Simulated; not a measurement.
**Pd: relaxing cell and atoms**

Aim: for Pd, one run (relaxing cell and atoms).

Computed with an electronic-structure code (DFT PBEsol, scalar-relativistic, plane waves, PAW, unless a step's input says otherwise).

**The experiment to reproduce.**

From “Dislocation healing during hydrogen absorption and desorption in palladium”, 2022, arxiv:2204.14071, for a bulk crystal of Pd at 293.15 K: lattice constant a 3.8902 ± 0.0006 Å.

How close the calculation comes is told below.

## Step 1: Starting point

Symmetry: Fm-3m, No. 225, cubic system. Conventional cell: a = 3.893 Å, b = 3.893 Å, c = 3.893 Å, α = 90.00°, β = 90.00°, γ = 90.00°. Pd (site symmetry m-3m) has 12 Pd at 2.75 Å as nearest neighbours.

As a file:

```
Pd
1.0
     0.00000    1.94650    1.94650
     1.94650    0.00000    1.94650
     1.94650    1.94650    0.00000
Pd
1
Direct
  0.00000 0.00000 0.00000
```

The structure rests on an entry of the Crystallography Open Database; cell or positions may have been set otherwise for this series.

## Step 2: Relaxing cell and atoms: Pd, no spin

input.yaml

```yaml
crystal:
  lattice:
    - [0.0, 1.9465, 1.9465]
    - [1.9465, 0.0, 1.9465]
    - [1.9465, 1.9465, 0.0]
  atoms:
    - { symbol: Pd, position: [0.0, 0.0, 0.0] }
scf:
  occupations: { method: methfessel_paxton, width: 0.1 }
output:
  forces: true
  stress: true
  eigenvalues: true
  write_density: true
  write_potential: true
  elf: true
  volumetric_format: npy
kpoints:
  mp_grid: { grid: [20, 20, 20] }
hamiltonian:
  xc: pbesol
relax:
  f_tol: 0.01
  adjacent_minimum: "off"
  cell: { stress_tol: 0.05 }
```

Launch:

```
dft run input.yaml --threads 1 --pin off --max-ram 3072MiB --backend cpu --events-out ev --progress --plain --runs-dir out
```

What it wrote:

```text
Warning: RAYON_NUM_THREADS=1 ignored (pool sized by the plan → 1); use --threads N
Engine: dft, x86_64-unknown-linux-gnu
Pseudopotentials: kind: paw
Pseudopotential: Pd, paw, valence charge 18, recommended cutoff 420 eV (normal), Pd.paw
Functional definition: PBEsol
  exchange = pbesol_x
  correlation = pbesol_c
Crystal: 1 atoms, lattice volume = 14.750 Å³
Basis set: ecut = 420 eV, 283 PW (Γ), exchange–correlation on 40×40×40 points (8 copies of the dense FFT grid, shifted against one another)
Bands: 13, of which v1, the nominal top of the filled ones, is band 9 counted from 1 (8 counted from 0)
Symmetry: 48 space group operations
Space group: Fm-3m (ITA 225), of the structure as read, at distance tolerance 2.5e-5 Å
k-points: 256 of 8000
Non-local potential: Pd, projectors of the file, l = 0: 2, l = 1: 2, l = 2: 2, l = 3: 1
PAW form: soft (Blöchl's): semilocal exchange-correlation on the pseudo side does not see the compensation charge
PAW frozen core: Pd, regenerated for the run's functional, and the local potential with it (the file was generated under x = pbe(κ = 0.804, μ = 0.2195149727645171), c = pbe(β = 0.06672455060314922))
PAW one-centre angular grid: Pd, 590 points (default); XC on 64 Gauss nodes
Initial density: superposition of atomic densities (neutral atoms: chi_scale 0, normalization atom), corrected by the library's trained network
Initial wavefunctions: pseudopotential atomic-orbital guess
Functional: x = pbesol(κ = 0.804, μ = 0.12345679012345678), c = pbesol(β = 0.046)
SCF iter   1: F=—  HF=-6906.647233 eV  |F-HF|=—  |Δ(HF+E_count)|=         —  Δρ=1.14e-2  dr2=1.50e-2  ethr=1.77e-3  ⟨swp⟩=5.0  Hψ=19233  notcnv=0
preconditioner: auto → none  [metal: Δε(μ)=0.009 eV  Ē_g=14.126 eV  σ=0.100 eV  W_gap=0.08  n_scr=8 (ndim 8)  ℏωp=30.6 eV  f_vac=0.000  D(μ)=2.54/eV (n_scr^D=50)  sad-step TF]
SCF iter   2: F=—  HF=-6906.643286 eV  |F-HF|=—  |Δ(HF+E_count)|=   3.95e-3  S|Δr|=    0.00e0  Δρ=3.22e-3  dr2=8.43e-4  ethr=8.33e-5  ⟨swp⟩=1.0  Hψ=5390  notcnv=0
SCF iter   3: F=—  HF=-6906.643063 eV  |F-HF|=—  |Δ(HF+E_count)|=   2.23e-4  S|Δr|=    0.00e0  Δρ=7.71e-4  dr2=1.98e-5  ethr=4.68e-6  ⟨swp⟩=2.1  Hψ=4275  notcnv=0
SCF iter   4: F=—  HF=-6906.643067 eV  |F-HF|=—  |Δ(HF+E_count)|=   4.14e-6  S|Δr|=    0.00e0  Δρ=7.31e-5  dr2=4.71e-7  ethr=1.10e-7  ⟨swp⟩=2.1  Hψ=5278  notcnv=0
SCF iter   5: F=-6906.643067 eV  HF=-6906.643067 eV  |F-HF|=2.07e-9  |Δ(HF+E_count)|=   2.38e-7  S|Δr|=    0.00e0  Δρ=7.31e-6  dr2=2.67e-9  ethr=5.56e-10  ⟨swp⟩=8.0  Hψ=21223  notcnv=0
SCF 1 converged in 5 iterations: F = -6906.643067 eV  dr2 = 2.67e-9
relax step   1: F+E_penalty+E_count = -6906.64306731 eV  Δ(F+E_penalty+E_count) = +0.000e0 eV  max|allowed force component| = 0.000e0 eV/Å  Δτ_max = 0.0000 Å  P = -2.898 GPa  Ω = 14.750 Å³  (5 SCF iters, dr2 threshold 1.00e-7 eV, accepted)
Crystal: 1 atoms, lattice volume = 14.372 Å³
Initial density: handed on by an earlier stage of this run
Initial wavefunctions: those handed on with the density
iter 1 solved again at ethr=5.76e-6 eV; its pass at ethr=3.10e-3 eV (dr2=1.04e-3 eV) is discarded
SCF iter   1: F=—  HF=-6906.644189 eV  |F-HF|=—  |Δ(HF+E_count)|=         —  Δρ=2.74e-3  dr2=9.16e-4  ethr=5.76e-6  ⟨swp⟩=1.6  Hψ=22228  notcnv=0
preconditioner: auto → none  [metal: Δε(μ)=0.002 eV  Ē_g=14.448 eV  σ=0.100 eV  W_gap=0.02  n_scr=8 (ndim 8)  ℏωp=31.0 eV  f_vac=0.000  D(μ)=2.46/eV (n_scr^D=50)]
SCF iter   2: F=—  HF=-6906.644022 eV  |F-HF|=—  |Δ(HF+E_count)|=   1.67e-4  S|Δr|=    0.00e0  Δρ=1.63e-3  dr2=1.69e-4  ethr=5.09e-6  ⟨swp⟩=2.0  Hψ=4518  notcnv=0
SCF iter   3: F=—  HF=-6906.643976 eV  |F-HF|=—  |Δ(HF+E_count)|=   4.51e-5  S|Δr|=    0.00e0  Δρ=6.16e-4  dr2=2.63e-5  ethr=9.36e-7  ⟨swp⟩=2.4  Hψ=4972  notcnv=0
SCF iter   4: F=—  HF=-6906.643975 eV  |F-HF|=—  |Δ(HF+E_count)|=   1.37e-6  S|Δr|=    0.00e0  Δρ=1.61e-4  dr2=1.63e-6  ethr=1.46e-7  ⟨swp⟩=1.0  Hψ=3328  notcnv=0
SCF iter   5: F=-6906.643975 eV  HF=-6906.643975 eV  |F-HF|=1.33e-9  |Δ(HF+E_count)|=   2.58e-8  S|Δr|=    0.00e0  Δρ=2.16e-5  dr2=2.86e-8  ethr=5.56e-10  ⟨swp⟩=6.0  Hψ=17535  notcnv=0
SCF 2 converged in 5 iterations: F = -6906.643975 eV  dr2 = 2.86e-8
relax step   2: F+E_penalty+E_count = -6906.64397510 eV  Δ(F+E_penalty+E_count) = -9.078e-4 eV  max|allowed force component| = 0.000e0 eV/Å  Δτ_max = 0.0000 Å  P = +2.365 GPa  Ω = 14.372 Å³  energy of the carried Pulay correction = +1.054e-4 eV  (5 SCF iters, dr2 threshold 1.00e-7 eV, accepted)
Crystal: 1 atoms, lattice volume = 14.540 Å³
iter 1 solved again at ethr=7.54e-7 eV; its pass at ethr=3.10e-3 eV (dr2=1.36e-4 eV) is discarded
SCF iter   1: F=—  HF=-6906.645146 eV  |F-HF|=—  |Δ(HF+E_count)|=         —  Δρ=1.19e-3  dr2=1.77e-4  ethr=7.54e-7  ⟨swp⟩=2.1  Hψ=22170  notcnv=0
preconditioner: auto → none  [metal: Δε(μ)=0.003 eV  Ē_g=14.334 eV  σ=0.100 eV  W_gap=0.02  n_scr=8 (ndim 8)  ℏωp=30.8 eV  f_vac=0.000  D(μ)=2.56/eV (n_scr^D=58)]
SCF iter   2: F=—  HF=-6906.645116 eV  |F-HF|=—  |Δ(HF+E_count)|=   3.10e-5  S|Δr|=    0.00e0  Δρ=7.20e-4  dr2=3.38e-5  ethr=7.54e-7  ⟨swp⟩=2.0  Hψ=4573  notcnv=0
SCF iter   3: F=—  HF=-6906.645108 eV  |F-HF|=—  |Δ(HF+E_count)|=   7.77e-6  S|Δr|=    0.00e0  Δρ=2.71e-4  dr2=5.27e-6  ethr=1.88e-7  ⟨swp⟩=2.4  Hψ=5024  notcnv=0
SCF iter   4: F=—  HF=-6906.645107 eV  |F-HF|=—  |Δ(HF+E_count)|=   5.10e-7  S|Δr|=    0.00e0  Δρ=7.23e-5  dr2=3.41e-7  ethr=2.93e-8  ⟨swp⟩=1.0  Hψ=3328  notcnv=0
SCF iter   5: F=-6906.645107 eV  HF=-6906.645107 eV  |F-HF|=3.51e-10  |Δ(HF+E_count)|=   6.85e-9  S|Δr|=    0.00e0  Δρ=9.73e-6  dr2=6.10e-9  ethr=5.56e-10  ⟨swp⟩=6.3  Hψ=15165  notcnv=0
SCF 3 converged in 5 iterations: F = -6906.645107 eV  dr2 = 6.10e-9
relax step   3: F+E_penalty+E_count = -6906.64510723 eV  Δ(F+E_penalty+E_count) = -1.132e-3 eV  max|allowed force component| = 0.000e0 eV/Å  Δτ_max = 0.0000 Å  P = -0.076 GPa  Ω = 14.540 Å³  energy of the carried Pulay correction = +5.837e-5 eV  (5 SCF iters, dr2 threshold 1.00e-7 eV, accepted)
Crystal: 1 atoms, lattice volume = 14.534 Å³
iter 1 solved again at ethr=5.74e-10 eV; its pass at ethr=3.10e-3 eV (dr2=1.03e-7 eV) is discarded
SCF iter   1: F=—  HF=-6906.645110 eV  |F-HF|=—  |Δ(HF+E_count)|=         —  Δρ=3.13e-5  dr2=1.34e-7  ethr=5.74e-10  ⟨swp⟩=2.1  Hψ=21306  notcnv=0
preconditioner: auto → none  [metal: Δε(μ)=0.001 eV  Ē_g=14.333 eV  σ=0.100 eV  W_gap=0.01  n_scr=8 (ndim 8)  ℏωp=30.8 eV  f_vac=0.000  D(μ)=2.54/eV (n_scr^D=58)]
SCF iter   2: F=—  HF=-6906.645110 eV  |F-HF|=—  |Δ(HF+E_count)|=   6.45e-8  S|Δr|=    0.00e0  Δρ=1.86e-5  dr2=2.57e-8  ethr=5.74e-10  ⟨swp⟩=2.1  Hψ=4706  notcnv=0
SCF iter   3: F=-6906.645110 eV  HF=-6906.645110 eV  |F-HF|=7.45e-10  |Δ(HF+E_count)|=   7.29e-9  S|Δr|=    0.00e0  Δρ=6.60e-6  dr2=2.82e-9  ethr=8.01e-11  ⟨swp⟩=6.0  Hψ=15024  notcnv=0
SCF 4 converged in 3 iterations: F = -6906.645110 eV  dr2 = 2.82e-9
relax step   4: F+E_penalty+E_count = -6906.64510997 eV  Δ(F+E_penalty+E_count) = -2.743e-6 eV  max|allowed force component| = 0.000e0 eV/Å  Δτ_max = 0.0000 Å  P = -0.002 GPa  Ω = 14.534 Å³  energy of the carried Pulay correction = +5.985e-5 eV  (3 SCF iters, dr2 threshold 1.44e-8 eV, accepted)
Initial wavefunctions: pseudopotential atomic-orbital guess (no wavefunctions were taken with the density)
iter 1 solved again at ethr=5.00e-9 eV; its pass at ethr=3.10e-3 eV (dr2=9.00e-7 eV) is discarded
SCF iter   1: F=—  HF=-6906.645050 eV  |F-HF|=—  |Δ(HF+E_count)|=         —  Δρ=2.85e-5  dr2=2.40e-8  ethr=5.00e-9  ⟨swp⟩=3.2  Hψ=28083  notcnv=0
preconditioner: auto → none  [metal: Δε(μ)=0.001 eV  Ē_g=14.334 eV  σ=0.100 eV  W_gap=0.01  n_scr=8 (ndim 8)  ℏωp=30.8 eV  f_vac=0.000  D(μ)=2.54/eV (n_scr^D=58)]
SCF iter   2: F=—  HF=-6906.645049 eV  |F-HF|=—  |Δ(HF+E_count)|=   9.03e-8  S|Δr|=    0.00e0  Δρ=1.27e-5  dr2=6.23e-9  ethr=1.33e-10  ⟨swp⟩=2.2  Hψ=5359  notcnv=0
SCF iter   3: F=—  HF=-6906.645049 eV  |F-HF|=—  |Δ(HF+E_count)|=  1.85e-10  S|Δr|=    0.00e0  Δρ=6.12e-6  dr2=4.49e-9  ethr=3.46e-11  ⟨swp⟩=2.0  Hψ=4561  notcnv=0
SCF iter   4: F=—  HF=-6906.645049 eV  |F-HF|=—  |Δ(HF+E_count)|=   1.33e-9  S|Δr|=    0.00e0  Δρ=7.23e-7  dr2=1.55e-11  ethr=2.50e-11  ⟨swp⟩=2.2  Hψ=4739  notcnv=0
SCF iter   5: F=-6906.645049 eV  HF=-6906.645049 eV  |F-HF|=3.64e-12  |Δ(HF+E_count)|=  2.64e-11  S|Δr|=    0.00e0  Δρ=4.24e-8  dr2=7.98e-14  ethr=1.00e-12  ⟨swp⟩=4.7  Hψ=11688  notcnv=0
SCF 5 converged in 5 iterations: F = -6906.645049 eV  dr2 = 7.98e-14
relax step   5: F+E_penalty+E_count = -6906.64504942 eV  Δ(F+E_penalty+E_count) = +6.055e-5 eV  max|allowed force component| = 0.000e0 eV/Å  Δτ_max = 0.0000 Å  P = +0.006 GPa  Ω = 14.534 Å³  stress off target by 5.55e-3 GPa  SCF on the basis re-selected at this cell (its energy is not comparable with the rows above)  (5 SCF iters)
basis re-selected at this cell: Δ(F+E_penalty+E_count) = +6.055e-5 eV, ΔP = +0.007 GPa vs the last step (what re-selecting the basis moved, of the pressure what is left beyond the Pulay correction that the steps carried, after the strain that the cell walked since its last selection, with what the two solves' SCF thresholds leave and, on support functions, any second-order correction that the steps lacked; it is no measure of the basis error at this ecutwfc). This SCF's stress stands 5.55e-3 GPa from its target on what of the cell is left free (relax.cell.stress_tol is 5.00e-2 GPa) and its largest allowed force component is 0.00e0 eV/Å (relax.f_tol is 1.00e-2 eV/Å): within both
SCF converged after 5 iterations
Stability not checked: this state was not tested for a lower state beside it, because cold or Methfessel-Paxton smearing, or corrected tetrahedra, fill the levels in a way that the test cannot read (fill_not_monotonic; see scf.lower_state_search)
Free energy (F): -6906.645049 eV
Harris-Foulkes:  -6906.645049 eV  (|F-HF|=3.64e-12)
Internal energy: -6906.645122 eV  (E = F + TS)
E sigma→0 (E₀):  -6906.645068 eV
Entropy (-TS):   0.000073 eV (0.073 meV/atom)
Fermi energy:    20.025523 eV
--- Per-component energies (eV) ---
  E_band       = -133.237250
  E_kinetic    = 513.585146
  E_local      = -1727.381965  (includes V_loc(G=0)·N_el)
  E_nonlocal   = 219.119624
  E_hartree    = 701.123545
  E_xc         = -167.844176
  E_vxc        = -211.390528  (∫ρ·V_xc dr)
  E_paw        = -3684.711293  (= ΣΔE_a)
  E_vpaw       = -329.416862  (= ΣTr[D̂ρ^β])
  E_aug_tail   = 0.000241  (compensation charges beyond the density's cutoff)
  E_ewald      = -2760.838768
  E_core_change = 0.302524  (= ΣΔE_core)
  E_smearing   = 0.000073  (= −TS)
  E_closure    = -0.000000  (closes the sum)
  Σ components = -6906.645049   (vs F -6906.645049, Δ=0.00e0)
--- Forces (eV/Å), atoms counted from 1 ---
  atom   1  Pd    -0.00000000     0.00000000    -0.00000000
  max |Σ_I F_I| component: 8.22e-32 eV/Å
--- Stress (GPa, compression-positive) ---
        0.005552      -0.000000      -0.000000
       -0.000000       0.005552      -0.000000
       -0.000000      -0.000000       0.005552
  P = ⅓ Tr σ = 0.0056 GPa (0.056 kbar)
--- Band table (eV; the first three rows and the last of 256) ---
  k-point 0: bands = ["-64.0844", "-29.5876", "-29.5876", "-29.5876", "12.6827", "17.1147", "17.1147", "17.1147", "18.7899", "18.7899", "36.9894", "41.7731", "41.7731"]
  k-point 1: bands = ["-64.0830", "-29.5985", "-29.5891", "-29.5891", "12.7756", "17.0805", "17.1475", "17.1475", "18.7735", "18.7735", "37.0929", "41.1767", "41.8835"]
  k-point 2: bands = ["-64.0789", "-29.6301", "-29.5936", "-29.5936", "13.0457", "16.9915", "17.2361", "17.2361", "18.7361", "18.7361", "37.3506", "39.8791", "42.2021"]
  k-point 255: bands = ["-64.0063", "-29.8766", "-29.8766", "-29.7542", "15.5832", "16.5467", "16.5467", "18.6816", "20.3481", "28.9640", "28.9640", "30.4195", "31.7198"]
--- Relaxed structure (4 steps of the walk, 4 accepted, 1 SCFs on fresh bases) ---
  F+E_penalty+E_count = -6906.64504942 eV   max|allowed force component| = 0.000e0 eV/Å   (the final SCF, on the basis selected at the relaxed cell)
  cell:  # Å, volume = 14.5344 Å³
    - [-3.694144723849302e-34, 1.9369662313040361, 1.9369662313040361]
    - [1.9369662313040361, 4.458450528783641e-34, 1.9369662313040361]
    - [1.9369662313040361, 1.9369662313040361, 1.2738430082238975e-33]
  atoms:
    - { symbol: Pd, position: [0.0, 0.0, 0.0] }
```

Run time: 14 s. Hardware: 1 thread of AMD EPYC 7R43 (Zen 3), shared host; peak memory 0.39 GiB.

The steps of the relaxation:

| step | E - E(step 1) (eV/cell) | largest force component (eV/Å) | pressure (GPa) | volume (Å³) |
| --- | --- | --- | --- | --- |
| 1 | 0.0000 | 0.0000 | -2.90 | 14.75 |
| 2 | -0.0009 | 0.0000 | 2.36 | 14.37 |
| 3 | -0.0020 | 0.0000 | -0.08 | 14.54 |
| 4 | -0.0020 | 0.0000 | 0.00 | 14.53 |
| 5 | -0.0020 | 0.0000 | 0.01 | 14.53 |

Step 1 is the start. Step 5 repeats the geometry before it on a plane-wave basis chosen anew for that cell, so its energy need not be comparable with the rows above.

Lengths and angles in the start's conventional setting:

|  | before | after | change |
| --- | --- | --- | --- |
| a (Å) | 3.893 | 3.874 | -0.5 % |
| b (Å) | 3.893 | 3.874 | -0.5 % |
| c (Å) | 3.893 | 3.874 | -0.5 % |
| volume (Å³/atom) | 14.75 | 14.53 | -1.5 % |
| shortest distance (Å) | 2.753 | 2.739 | -0.5 % |
| space group (0.01 Å) | Fm-3m | Fm-3m | same |

Forces and stress were held to the start's 48 operations: a distortion of lower symmetry was not tested.

Axes a, b and c in the maps are those of this run's conventional cell (a, b, c = 3.874, 3.874, 3.874 Å).

Density in a lattice plane of the grid's cell (edges 3.87 and 3.87 Å, at 0.000 of the third edge), which holds Pd.

Ten even steps from ' ' (0.13 e/Å³) to '@' (13.89 e/Å³):
```
@@@@##++--..                          ..--++##@@
####++--..                              ..--++##
==--::..                                  ..::--
......                                      ....
                                                
                    ..........                  
                  ..::--==--::..                
                ..--++######++--..              
              ..--++##@@@@@@##++--..            
              ..--**%%@@@@@@%%**--..            
              ..--++##@@@@@@##++--..            
                ..--++######++--..              
                  ..::--==--::..                
                    ..........                  
                                                
......                                      ....
==--::..                                  ..::--
####++--..                              ..--++##
@@@@##++--..                          ..--++##@@
@@@@%%**--..                          ..--**%%@@
```
Columns run along the first of these edges and rows up along the second, over one cell in 24 and 20 even steps from the bottom left corner. Atoms in the plane (fractional): Pd at (0.00, 0.00), Pd at (0.50, 0.50).

ELF in the same plane.

Ten even steps from '0' (0.16) to '9' (0.56):
```
357997310000000001379975
789975210000000001257998
999753110000000001135799
876421111001110011112467
432111111123432111111123
110011112467876421111001
000001135799999753110000
000001257998789975210000
000001379975357997310000
000001479863136897410000
000001379975357997310000
000001257998789975210000
000001135799999753110000
110011112467876421111001
432111111123432111111123
876421111001110011112467
999753110000000001135799
789975210000000001257998
357997310000000001379975
136897410000000001479863
```
Columns run along the first of these edges and rows up along the second, over one cell in 24 and 20 even steps from the bottom left corner. Atoms in the plane (fractional): Pd at (0.00, 0.00), Pd at (0.50, 0.50).

Both are smooth fields of the valence electrons: close to the nuclei they are not physical.

## Step 3: The runs side by side

```
step  volume (Å³/atom)  pressure (GPa)  energy (eV)  gap on the mesh (eV)  time
   2             14.53             0.0    -6906.645                  0.00  14 s
```

```
                           quantity                                                                      value
relaxed cell, step 2 (conventional)  a = 3.874 Å, b = 3.874 Å, c = 3.874 Å, α = 90.00°, β = 90.00°, γ = 90.00°
```

**Reading.** A measured lattice constant a of Pd is 3.8902 Å (293.15 K; quoted in “Dislocation healing during hydrogen absorption and desorption in palladium”, 2022, arxiv:2204.14071); the calculated 3.874 Å misses it by -0.4 %. That is the cell relaxed with PBEsol, without thermal expansion or zero-point motion.
